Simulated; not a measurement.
# Al2NF3: what a guessed cell relaxes into

Where does this trial cell of Al2NF3 go when cell and atoms are let free?

Computed with an electronic-structure code (DFT PBE, scalar-relativistic, plane waves, PAW, unless a step's input says otherwise).

## (1) Starting point

It takes space group P6/mmm (No. 191, hexagonal). The conventional cell has a = 4.729 Å, b = 4.729 Å, c = 3.727 Å, α = 90.00°, β = 90.00°, γ = 120.00°. Around Al (site symmetry -6m2) lie 6 F at 2.31 Å and 3 N at 2.73 Å and 3 Al at 2.73 Å. Around N (site symmetry 6/mmm) lie 6 Al at 2.73 Å. Around F (site symmetry mmm) lie 4 Al at 2.31 Å and 4 F at 2.36 Å.

Structure file:

```cif
data_structure
_symmetry_space_group_name_H-M 'P 1'
_symmetry_Int_Tables_number 1
_cell_length_a 4.7293
_cell_length_b 4.7293
_cell_length_c 3.7272
_cell_angle_alpha 90.000
_cell_angle_beta 90.000
_cell_angle_gamma 120.000
_cell_volume 72.20
loop_
_atom_site_label
_atom_site_type_symbol
_atom_site_fract_x
_atom_site_fract_y
_atom_site_fract_z
_atom_site_occupancy
Al1 Al 0.66667 0.33333 0.00000 1
Al2 Al 0.33333 0.66667 0.00000 1
N1 N 0.00000 0.00000 0.00000 1
F1 F 0.50000 0.00000 0.50000 1
F2 F 0.50000 0.50000 0.50000 1
F3 F 0.00000 0.50000 0.50000 1
```

Recipe of the guess: species swapped into a database cell of LaGa3Pd2 (P6/mmm, No. 191), with N on the La sites, F on the Ga sites and Al on the Pd sites. Its size is a rough estimate.

## (2) A first look at the guess

File input.yaml:

```yaml
crystal:
  lattice:
    - [4.7292989, 0.0, 0.0]
    - [-2.36464945, 4.09569299, 0.0]
    - [0.0, 0.0, 3.72720321]
  atoms:
    - { symbol: Al, position: [0.66666667, 0.33333333, 0.0] }
    - { symbol: Al, position: [0.33333333, 0.66666667, 0.0] }
    - { symbol: "N", position: [0.0, 0.0, 0.0] }
    - { symbol: F, position: [0.5, 0.0, 0.5] }
    - { symbol: F, position: [0.5, 0.5, 0.5] }
    - { symbol: F, position: [0.0, 0.5, 0.5] }
basis:
  ecutwfc: 420
kpoints:
  mp_grid: { grid: [6, 6, 6] }
hamiltonian:
  xc: pbe
scf:
  occupations: { method: gaussian, width: 0.1 }
  lower_state_search: "off"
output:
  forces: true
  stress: true
  eigenvalues: true
```

The run is started by

```sh
dft run input.yaml --threads 1 --pin off --max-ram 2560MiB --backend cpu --events-out ev --progress --plain --runs-dir out
```

Standard output, cut to the lines that bear on the results:

```text
[...]
SCF converged after 9 iterations
Free energy (F): -3879.868411 eV
[...]
E sigma→0 (E₀):  -3879.856080 eV
Entropy (-TS):   -0.024663 eV (-4.110 meV/atom)
Fermi energy:    5.296396 eV
[...]
--- Forces (eV/Å), atoms counted from 1 ---
  atom   1  Al     0.00000000    -0.00000000    -0.00000000
  atom   2  Al     0.00000000     0.00000000     0.00000000
  atom   3  N      0.00000000     0.00000000     0.00000000
  atom   4  F      0.00000000     0.00000000    -0.00000000
  atom   5  F      0.00000000     0.00000000    -0.00000000
  atom   6  F      0.00000000     0.00000000     0.00000000
[...]
--- Stress (GPa, compression-positive) ---
       -3.989494       0.000000       0.000000
        0.000000      -3.989494       0.000000
        0.000000       0.000000     -32.024562
  P = ⅓ Tr σ = -13.3345 GPa (-133.345 kbar)
--- Band table (eV; the first three rows and the last of 28) ---
  k-point 0: bands = ["-18.7608", "-17.4880", "-17.4880", "-7.0096", "-2.5631", "-1.5558", "-0.3342", "-0.3342", "0.1489", "0.1489", "1.6143", "2.6727", "2.6727", "2.6861", "4.0924", "4.0924", "5.5369", "6.5938", "6.5938", "9.6547", "12.7188", "14.3055"]
[...]
```

It took 6.4 s on 1 thread of Intel Xeon at 2.50GHz (Skylake/Cascade Lake), shared host; peak memory 0.35 GiB.

From the probe: pressure -13.3 GPa, largest force 0.00 eV/Å, gap on this mesh none (metal). A guess like this is first relaxed loosely on the coarse mesh.

## (3) Spin check on a coarse mesh

File input.yaml:

```yaml
crystal:
  lattice:
    - [4.7292989, 0.0, 0.0]
    - [-2.36464945, 4.09569299, 0.0]
    - [0.0, 0.0, 3.72720321]
  atoms:
    - { symbol: Al, position: [0.66666667, 0.33333333, 0.0] }
    - { symbol: Al, position: [0.33333333, 0.66666667, 0.0] }
    - { symbol: "N", position: [0.0, 0.0, 0.0], spin: 1.0 }
    - { symbol: F, position: [0.5, 0.0, 0.5], spin: 1.0 }
    - { symbol: F, position: [0.5, 0.5, 0.5], spin: 1.0 }
    - { symbol: F, position: [0.0, 0.5, 0.5], spin: 1.0 }
basis:
  ecutwfc: 420
kpoints:
  mp_grid: { grid: [6, 6, 6] }
hamiltonian:
  xc: pbe
scf:
  occupations: { method: gaussian, width: 0.1 }
  lower_state_search: "off"
output:
  forces: true
  stress: true
  eigenvalues: true
  populations: true
magnetization:
  spin_polarized: true
```

The run is started by

```sh
dft run input.yaml --threads 1 --pin off --max-ram 2560MiB --backend cpu --events-out ev --progress --plain --runs-dir out
```

Standard output, cut to the lines that bear on the results:

```text
[...]
SCF converged after 15 iterations
Magnetization: 1.0842 μB (16.5421 up, 15.4579 down)
Absolute magnetization: 1.2219 μB (∫|ρ↑−ρ↓|, with the PAW one-centre terms)
Spin contamination: 0.0211 ħ² per cell (⟨S²⟩ above its minimum at these occupations)
[...]
        0.000000      -0.000000     -28.228853
  P = ⅓ Tr σ = -11.2853 GPa (-112.853 kbar)
--- Band table (eV; the first three rows and the last of 56) ---
[... band rows left out ...]
[...]
--- Löwdin populations: 6 sites ---
  site symbol       q [e]    m [muB]
     0     Al      2.0527    -0.0397
     1     Al      2.0527    -0.0397
     2      N      5.3556     1.1570
     3      F      7.4335     0.0040
     4      F      7.4335     0.0040
     5      F      7.4335     0.0040
  spilling = 0.007454 (of n_electrons = 32.000000)
```

Run time: 19 s. Hardware: 1 thread of Intel Xeon at 2.50GHz (Skylake/Cascade Lake), shared host; peak memory 0.39 GiB.

Per atom:

```
atom  moment in the atom's sphere (μB)  Löwdin electrons
 Al1                             -0.01              2.05
 Al2                             -0.01              2.05
  N3                              1.02              5.36
  F4                              0.01              7.43
  F5                              0.01              7.43
  F6                              0.01              7.43
```

The Löwdin counts miss 0.24 of the 32 electrons, which the atomic orbitals do not span, so they are no charges.

The same cell is solved with trial moments on F and N. The largest site moment that stays is 1.02 μB and the cell's total 1.08 μB. The workflow keeps spin only above 0.25 μB on a site, so spin is kept from here on.

## (4) Coarse relaxation

input.yaml, as its differences from that of step 3:

```diff
@@ -28 +28,6 @@
   spin_polarized: true
+relax:
+  adjacent_minimum: "off"
+  f_tol: 0.04
+  max_steps: 70
+  cell: { stress_tol: 0.4 }
```

The run is started by

```sh
dft run input.yaml --threads 1 --pin off --max-ram 2560MiB --backend cpu --events-out ev --progress --plain --runs-dir out
```

Standard output:

```text
Warning: RAYON_NUM_THREADS=1 ignored (pool sized by the plan → 1); use --threads N
Engine: dft, x86_64-unknown-linux-gnu
Pseudopotentials: kind: paw
Pseudopotential: Al, paw, valence charge 3, recommended cutoff 420 eV (normal), Al.paw
Pseudopotential: N, paw, valence charge 5, recommended cutoff 420 eV (normal), N.paw
Pseudopotential: F, paw, valence charge 7, recommended cutoff 420 eV (normal), F.paw
Functional definition: PBE
  parameter kappa = 0.804
  parameter beta = 0.06672455060314922
  exchange = pbe_x(kappa = kappa, mu = beta*pi^2/3)
  correlation = pbe_c(beta = beta)
Crystal: 6 atoms, lattice volume = 72.195 Å³
Basis set: ecut = 420 eV, 1375 PW (Γ), exchange–correlation on 64×64×50 points (8 copies of the dense FFT grid, shifted against one another)
Bands: 24, of which v1, the nominal top of the filled ones, is band 16 counted from 1 (15 counted from 0)
Symmetry: 24 space group operations
Space group: P6/mmm (ITA 191), of the structure as read, at distance tolerance 4.2e-5 Å
Magnetic group: BNS 191.233 (UNI 1463), of the structure as read, at distance tolerance 4.2e-5 Å
k-points: 28 of 216
Non-local potential: Al, projectors of the file, l = 0: 2, l = 1: 2, l = 2: 1
Non-local potential: N, projectors of the file, l = 0: 2, l = 1: 2, l = 2: 1
Non-local potential: F, projectors of the file, l = 0: 2, l = 1: 2, l = 2: 1
PAW form: soft (Blöchl's): semilocal exchange-correlation on the pseudo side does not see the compensation charge
PAW one-centre angular grid: Al, 110 points (default); XC on 64 Gauss nodes
PAW one-centre angular grid: N, 110 points (default); XC on 64 Gauss nodes
PAW one-centre angular grid: F, 110 points (default); XC on 64 Gauss nodes
Initial density: superposition of atomic densities (chi_scale 0.1, normalization cell, long waves kept (reshape's long-wave potential 0.09 eV rms))
Starting moments: Σ|m| = 4 μB on 4 of 6 sites
Initial wavefunctions: pseudopotential atomic-orbital guess
Functional: x = pbe(κ = 0.804, μ = 0.2195149727645171), c = pbe(β = 0.06672455060314922)
SCF iter   1: F=—  HF=-3883.273028 eV  |F-HF|=—  |Δ(HF+E_count)|=         —  Δρ=1.05e-1 (↑1.05e-1 ↓1.01e-1)  dr2=3.24e1  dr2_m=2.54e0  M=0.482 μB ∫|m|=1.062 μB  β_m=0.30  ethr=3.10e-3  ⟨swp⟩=5.9  Hψ=6357  notcnv=0  defer=2
preconditioner: auto → Kerker (q_TF=auto, 2.382 Å⁻¹)  [metal: Δε(μ)=0.002 eV  Ē_g=13.874 eV  σ=0.100 eV  W_gap=0.01  n_scr=20 (ndim 8)  ℏωp=24.7 eV  f_vac=0.000  D(μ)=3.27/eV (n_scr^D=26)]
spin=Collinear: Kerker preconditioning applied to the charge; magnetization (m = ρ↑ − ρ↓) channel mixes plain (no charge-response kernel on spin).
SCF iter   2: F=—  HF=-3879.759306 eV  |F-HF|=—  |Δ(HF+E_count)|=    3.51e0  Δρ=6.32e-2 (↑5.10e-2 ↓6.32e-2)  dr2=1.41e0  dr2_m=1.90e0  M=0.855 μB ∫|m|=1.250 μB  β_m=0.30  ethr=3.10e-3  ⟨swp⟩=2.9  Hψ=2989  notcnv=0  defer=135
SCF iter   3: F=—  HF=-3879.971626 eV  |F-HF|=—  |Δ(HF+E_count)|=   2.12e-1  Δρ=4.75e-2 (↑3.93e-2 ↓4.75e-2)  dr2=6.46e-1  dr2_m=1.10e0  M=0.951 μB ∫|m|=1.289 μB  β_m=0.30  ethr=3.10e-3  ⟨swp⟩=1.8  Hψ=1955  notcnv=0  defer=111
SCF iter   4: F=—  HF=-3880.045764 eV  |F-HF|=—  |Δ(HF+E_count)|=   7.41e-2  Δρ=3.37e-2 (↑3.37e-2 ↓3.04e-2)  dr2=1.13e-1  dr2_m=6.60e-1  M=1.040 μB ∫|m|=1.298 μB  β_m=0.30  ethr=2.02e-3  ⟨swp⟩=2.4  Hψ=2116  notcnv=0  defer=107
SCF iter   5: F=—  HF=-3880.154908 eV  |F-HF|=—  |Δ(HF+E_count)|=   1.09e-1  Δρ=2.52e-2 (↑2.52e-2 ↓2.41e-2)  dr2=1.66e-2  dr2_m=3.93e-1  M=1.075 μB ∫|m|=1.289 μB  β_m=0.30  ethr=3.53e-4  ⟨swp⟩=2.0  Hψ=2476  notcnv=0  defer=109
SCF iter   6: F=—  HF=-3880.240245 eV  |F-HF|=—  |Δ(HF+E_count)|=   8.53e-2  Δρ=1.92e-2 (↑1.79e-2 ↓1.92e-2)  dr2=7.75e-3  dr2_m=2.25e-1  M=1.082 μB ∫|m|=1.269 μB  β_m=0.30  ethr=5.20e-5  ⟨swp⟩=2.0  Hψ=2223  notcnv=0  defer=106
Mixer restart at iter 6: flushing history
spin-set hold released at iteration 6 (site moments contracting): the magnetisation degrees of freedom join the quasi-Newton model from the next iteration; the mixer history was flushed
SCF iter   7: F=—  HF=-3880.290174 eV  |F-HF|=—  |Δ(HF+E_count)|=   4.99e-2  Δρ=1.47e-2 (↑1.36e-2 ↓1.47e-2)  dr2=6.23e-3  dr2_m=1.31e-1  M=1.089 μB ∫|m|=1.260 μB  β_m=0.65  ethr=2.42e-5  ⟨swp⟩=2.0  Hψ=2213  notcnv=0  defer=106
SCF iter   8: F=—  HF=-3880.360829 eV  |F-HF|=—  |Δ(HF+E_count)|=   7.07e-2  Δρ=1.05e-3 (↑1.05e-3 ↓8.86e-4)  dr2=1.40e-3  dr2_m=3.56e-4  M=1.085 μB ∫|m|=1.213 μB  β_m=0.71  ethr=1.95e-5  ⟨swp⟩=2.6  Hψ=2490  notcnv=0  defer=110
SCF iter   9: F=—  HF=-3880.361007 eV  |F-HF|=—  |Δ(HF+E_count)|=   1.78e-4  Δρ=6.46e-4 (↑4.04e-4 ↓6.46e-4)  dr2=8.88e-4  dr2_m=8.86e-5  M=1.085 μB ∫|m|=1.215 μB  β_m=0.76  ethr=4.38e-6  ⟨swp⟩=2.3  Hψ=2194  notcnv=0  defer=112
SCF iter  10: F=—  HF=-3880.360978 eV  |F-HF|=—  |Δ(HF+E_count)|=   2.95e-5  Δρ=3.32e-4 (↑3.32e-4 ↓1.62e-4)  dr2=2.23e-4  dr2_m=1.45e-5  M=1.084 μB ∫|m|=1.217 μB  β_m=0.82  ethr=2.77e-6  ⟨swp⟩=1.9  Hψ=1514  notcnv=0  defer=112
SCF iter  11: F=—  HF=-3880.360960 eV  |F-HF|=—  |Δ(HF+E_count)|=   1.81e-5  Δρ=1.61e-4 (↑1.61e-4 ↓1.52e-4)  dr2=6.72e-5  dr2_m=2.83e-6  M=1.084 μB ∫|m|=1.219 μB  β_m=0.81  ethr=6.98e-7  ⟨swp⟩=2.3  Hψ=1853  notcnv=0  defer=112
SCF iter  12: F=—  HF=-3880.360949 eV  |F-HF|=—  |Δ(HF+E_count)|=   1.11e-5  Δρ=8.69e-5 (↑4.54e-5 ↓8.69e-5)  dr2=1.25e-5  dr2_m=1.38e-6  M=1.084 μB ∫|m|=1.220 μB  β_m=0.90  ethr=2.10e-7  ⟨swp⟩=2.6  Hψ=2094  notcnv=0  defer=127
SCF iter  13: F=—  HF=-3880.360953 eV  |F-HF|=—  |Δ(HF+E_count)|=   4.39e-6  Δρ=1.65e-5 (↑1.65e-5 ↓1.08e-5)  dr2=4.84e-7  dr2_m=7.33e-8  M=1.084 μB ∫|m|=1.221 μB  β_m=0.95  ethr=3.91e-8  ⟨swp⟩=2.1  Hψ=1844  notcnv=0  defer=127
iter 14 did not close the SCF: its close was put off for a magnetic moment that had not settled (scf_convergence_deferred on its scf_iter line)
SCF iter  14: F=-3880.360954 eV  HF=-3880.360954 eV  |F-HF|=9.33e-10  |Δ(HF+E_count)|=   5.40e-7  Δρ=5.24e-6 (↑3.00e-6 ↓5.24e-6)  dr2=1.50e-8  dr2_m=9.62e-9  M=1.084 μB ∫|m|=1.221 μB  β_m=0.98  ethr=3.13e-10  ⟨swp⟩=8.6  Hψ=6670  notcnv=0
iter 15 did not close the SCF: its close was put off until two iterations running show no level that it waits for move by more than its bar (scf_convergence_deferred on its scf_iter line)
SCF iter  15: F=-3880.360954 eV  HF=-3880.360954 eV  |F-HF|=6.25e-10  |Δ(HF+E_count)|=   1.05e-8  Δρ=9.37e-7 (↑9.37e-7 ↓5.36e-7)  dr2=1.24e-9  dr2_m=1.54e-10  M=1.084 μB ∫|m|=1.221 μB  β_m=0.99  ethr=4.68e-11  ⟨swp⟩=1.4  Hψ=3637  notcnv=0
SCF iter  16: F=-3880.360954 eV  HF=-3880.360954 eV  |F-HF|=2.09e-11  |Δ(HF+E_count)|=  2.01e-10  Δρ=1.07e-7 (↑9.71e-8 ↓1.07e-7)  dr2=2.22e-11  dr2_m=2.30e-12  M=1.084 μB ∫|m|=1.221 μB  ethr=3.87e-12  ⟨swp⟩=1.0  Hψ=3465  notcnv=0
SCF 1 converged in 16 iterations: F = -3880.360954 eV  dr2 = 2.22e-11
relax step   1: F+E_penalty+E_count = -3880.36095357 eV  Δ(F+E_penalty+E_count) = +0.000e0 eV  max|allowed force component| = 3.115e-16 eV/Å  Δτ_max = 0.0000 Å  P = -11.285 GPa  Ω = 72.195 Å³  (16 SCF iters, dr2 threshold 1.00e-7 eV, accepted)
[... 20 lines left out ...]
relax step   2: F+E_penalty+E_count = -3880.86012510 eV  Δ(F+E_penalty+E_count) = -4.992e-1 eV  max|allowed force component| = 2.776e-16 eV/Å  Δτ_max = 0.0000 Å  P = -7.691 GPa  Ω = 68.986 Å³  energy of the carried Pulay correction = +1.131e-2 eV  (9 SCF iters, dr2 threshold 6.00e-7 eV, accepted)
[... 18 lines left out ...]
relax step   3: F+E_penalty+E_count = -3881.09892506 eV  Δ(F+E_penalty+E_count) = -2.388e-1 eV  max|allowed force component| = 1.264e-16 eV/Å  Δτ_max = 0.0000 Å  P = -0.923 GPa  Ω = 64.167 Å³  energy of the carried Pulay correction = +3.090e-2 eV  (10 SCF iters, dr2 threshold 6.00e-7 eV, accepted)
[... 13 lines left out ...]
relax step   4: F+E_penalty+E_count = -3881.10365909 eV  Δ(F+E_penalty+E_count) = -4.734e-3 eV  max|allowed force component| = 2.344e-16 eV/Å  Δτ_max = 0.0000 Å  P = -0.027 GPa  Ω = 63.585 Å³  energy of the carried Pulay correction = +3.343e-2 eV  (8 SCF iters, dr2 threshold 6.00e-7 eV, accepted)
[... 11 lines left out ...]
relax step   5: F+E_penalty+E_count = -3881.09064480 eV  Δ(F+E_penalty+E_count) = +1.301e-2 eV  max|allowed force component| = 2.220e-16 eV/Å  Δτ_max = 0.0000 Å  P = -0.555 GPa  Ω = 63.585 Å³  stress off target by 5.79e-1 GPa  SCF on the basis re-selected at this cell (its energy is not comparable with the rows above)  (6 SCF iters)
[... 13 lines left out ...]
relax step   6: F+E_penalty+E_count = -3881.09297659 eV  Δ(F+E_penalty+E_count) = -2.332e-3 eV  max|allowed force component| = 4.225e-16 eV/Å  Δτ_max = 0.0000 Å  P = +0.083 GPa  Ω = 63.173 Å³  energy of the carried Pulay correction = +1.773e-3 eV  (7 SCF iters, dr2 threshold 6.00e-7 eV, accepted)
[... 8 lines left out ...]
relax step   7: F+E_penalty+E_count = -3881.09142012 eV  Δ(F+E_penalty+E_count) = +1.556e-3 eV  max|allowed force component| = 4.410e-16 eV/Å  Δτ_max = 0.0000 Å  P = +0.040 GPa  Ω = 63.173 Å³  stress off target by 1.36e-1 GPa  SCF on the basis re-selected at this cell (its energy is not comparable with the rows above)  (5 SCF iters)
basis re-selected at this cell: Δ(F+E_penalty+E_count) = +1.556e-3 eV, ΔP = -0.043 GPa vs the last step (what re-selecting the basis moved, of the pressure what is left beyond the Pulay correction that the steps carried, after the strain that the cell walked since its last selection, with what the two solves' SCF thresholds leave and, on support functions, any second-order correction that the steps lacked; it is no measure of the basis error at this ecutwfc). This SCF's stress stands 1.36e-1 GPa from its target on what of the cell is left free (relax.cell.stress_tol is 4.00e-1 GPa) and its largest allowed force component is 4.41e-16 eV/Å (relax.f_tol is 4.00e-2 eV/Å): within both
SCF converged after 5 iterations
Magnetization: 0.9720 μB (16.4860 up, 15.5140 down)
Absolute magnetization: 1.0489 μB (∫|ρ↑−ρ↓|, with the PAW one-centre terms)
Spin contamination: 0.0135 ħ² per cell (⟨S²⟩ above its minimum at these occupations)
Per-site moments (μB) at R_I (Å): [(-0.0039237853639044725, 0.8856858025665126), (-0.003923785363904462, 0.8856858025665126), (0.8901306958593171, 1.1128059443825364), (0.007592877416517387, 0.8856858025665126), (0.0075928774165175015, 0.8856858025665126), (0.007592877416517581, 0.8856858025665126)]
Free energy (F): -3881.091420 eV
Harris-Foulkes:  -3881.091420 eV  (|F-HF|=4.31e-10)
Internal energy: -3881.086513 eV  (E = F + TS)
E sigma→0 (E₀):  -3881.088967 eV
Entropy (-TS):   -0.004907 eV (-0.818 meV/atom)
Fermi energy:    8.171397 eV
--- Per-component energies (eV) ---
  E_band       = -74.942198
  E_kinetic    = 791.604438
  E_local      = -2024.956950  (includes V_loc(G=0)·N_el)
  E_nonlocal   = 284.560658
  E_hartree    = 767.342651
  E_xc         = -376.884987
  E_vxc        = -438.708566  (∫ρ·V_xc dr)
  E_paw        = -1660.964209  (= ΣΔE_a)
  E_vpaw       = -222.133487  (= ΣTr[D̂ρ^β])
  E_aug_tail   = 0.006390  (compensation charges beyond the density's cutoff)
  E_ewald      = -1661.794504
  E_smearing   = -0.004907  (= −TS)
  E_closure    = 0.000000  (closes the sum)
  Σ components = -3881.091420   (vs F -3881.091420, Δ=0.00e0)
--- Forces (eV/Å), atoms counted from 1 ---
  atom   1  Al    -0.00000000    -0.00000000    -0.00000000
  atom   2  Al     0.00000000     0.00000000     0.00000000
  atom   3  N     -0.00000000    -0.00000000     0.00000000
  atom   4  F      0.00000000    -0.00000000     0.00000000
  atom   5  F     -0.00000000     0.00000000     0.00000000
  atom   6  F      0.00000000     0.00000000     0.00000000
  max |Σ_I F_I| component: 1.85e-17 eV/Å
--- Stress (GPa, compression-positive) ---
        0.128737       0.000000      -0.000000
        0.000000       0.128737       0.000000
       -0.000000       0.000000      -0.136353
  P = ⅓ Tr σ = 0.0404 GPa (0.404 kbar)
--- Band table (eV; the first three rows and the last of 56) ---
  k-point 0 ↑: bands = ["-18.7647", "-17.3125", "-17.3125", "-5.4537", "-2.9268", "-1.0384", "-0.2266", "-0.2266", "0.4878", "0.4878", "2.8688", "2.8688", "3.0850", "4.2998", "6.1184", "6.1184", "6.7468", "9.1552", "9.1552", "12.8399", "15.4196", "16.9185", "16.9185", "17.4090"]
  k-point 1 ↑: bands = ["-18.7219", "-17.2948", "-17.2948", "-5.5264", "-2.8282", "-1.5421", "-0.1203", "-0.1203", "0.1518", "0.1518", "2.8848", "2.8848", "3.0967", "5.2740", "5.9245", "5.9245", "6.4717", "9.8798", "9.8798", "11.4519", "16.3829", "16.4756", "16.4756", "16.9412"]
  k-point 2 ↑: bands = ["-18.6342", "-17.2591", "-17.2591", "-5.7260", "-2.6204", "-2.1677", "-0.4296", "-0.4296", "0.1107", "0.1107", "2.9249", "2.9249", "3.1198", "5.5035", "5.5035", "5.5408", "7.6135", "9.8884", "11.3961", "11.3961", "14.6049", "15.8651", "15.8651", "18.7300"]
  k-point 27 ↓: bands = ["-17.9512", "-17.9512", "-17.2438", "-3.9744", "-2.4048", "-2.4048", "-0.5071", "-0.5071", "-0.4482", "0.7122", "2.1237", "2.1495", "2.1495", "6.2202", "6.2202", "8.3608", "10.1189", "10.1189", "11.5367", "14.6999", "14.6999", "15.5846", "15.5846", "17.3100"]
--- Relaxed structure (5 steps of the walk, 5 accepted, 2 SCFs on fresh bases) ---
  F+E_penalty+E_count = -3881.09142012 eV   max|allowed force component| = 4.410e-16 eV/Å   (the final SCF, on the basis selected at the relaxed cell)
  cell:  # Å, volume = 63.1727 Å³
    - [4.672573174873259, 5.833155731356475e-34, 1.166631146271295e-33]
    - [-2.3362865874366294, 4.0465670704819505, -8.358986255149227e-34]
    - [9.194325511964403e-34, -2.298581377991101e-34, 3.3410777637841536]
  atoms:
    - { symbol: Al, position: [0.6666666666666666, 0.3333333333333333, -1.3994569043228433e-34] }
    - { symbol: Al, position: [0.3333333333333333, 0.6666666666666666, 5.382526555087858e-35] }
    - { symbol: N, position: [2.782860183231124e-35, 1.4368230128376279e-35, 4.0907201818667715e-35] }
    - { symbol: F, position: [0.5, -2.0899243823092755e-35, 0.5] }
    - { symbol: F, position: [0.5, 0.5, 0.5] }
    - { symbol: F, position: [-8.418529405738385e-35, 0.5, 0.5] }
--- Löwdin populations: 6 sites ---
  site symbol       q [e]    m [muB]
     0     Al      2.0002    -0.0275
     1     Al      2.0002    -0.0275
     2      N      5.4866     1.0162
     3      F      7.4210     0.0044
     4      F      7.4210     0.0044
     5      F      7.4210     0.0044
  spilling = 0.007808 (of n_electrons = 32.000000)
```

Run time: 98 s. Hardware: 1 thread of Intel Xeon at 2.50GHz (Skylake/Cascade Lake), shared host; peak memory 0.41 GiB.

Step by step:

| step | energy from step 1 (eV/cell) | largest force component (eV/Å) | pressure (GPa) | volume (Å³) |
| --- | --- | --- | --- | --- |
| 1 | 0.0000 | 0.0000 | -11.29 | 72.20 |
| 2 | -0.4992 | 0.0000 | -7.69 | 68.99 |
| 3 | -0.7380 | 0.0000 | -0.92 | 64.17 |
| 4 | -0.7427 | 0.0000 | -0.03 | 63.58 |
| 5 | -0.7297 | 0.0000 | -0.55 | 63.58 |
| 6 | -0.7320 | 0.0000 | 0.08 | 63.17 |
| 7 | -0.7305 | 0.0000 | 0.04 | 63.17 |

Step 1 is the start. Steps 5, 7 each repeat the geometry before them on a plane-wave basis chosen anew, so the energy can jump there without any move.

|  | before | after | change |
| --- | --- | --- | --- |
| a (Å) | 4.729 | 4.673 | -1.2 % |
| b (Å) | 4.729 | 4.673 | -1.2 % |
| c (Å) | 3.727 | 3.341 | -10.4 % |
| volume (Å³/atom) | 12.03 | 10.53 | -12.5 % |
| shortest distance (Å) | 2.310 | 2.147 | -7.1 % |
| space group (0.01 Å) | P6/mmm | P6/mmm | same |

The run keeps the 24 symmetry operations of the start, so it could not have lowered the symmetry.

Per atom:

```
atom  moment in the atom's sphere (μB)  Löwdin electrons
 Al1                              0.00              2.00
 Al2                              0.00              2.00
  N3                              0.89              5.49
  F4                              0.01              7.42
  F5                              0.01              7.42
  F6                              0.01              7.42
```

The Löwdin counts miss 0.25 of the 32 electrons, which the atomic orbitals do not span, so they are no charges.

(Continued in part 2 of 2.)
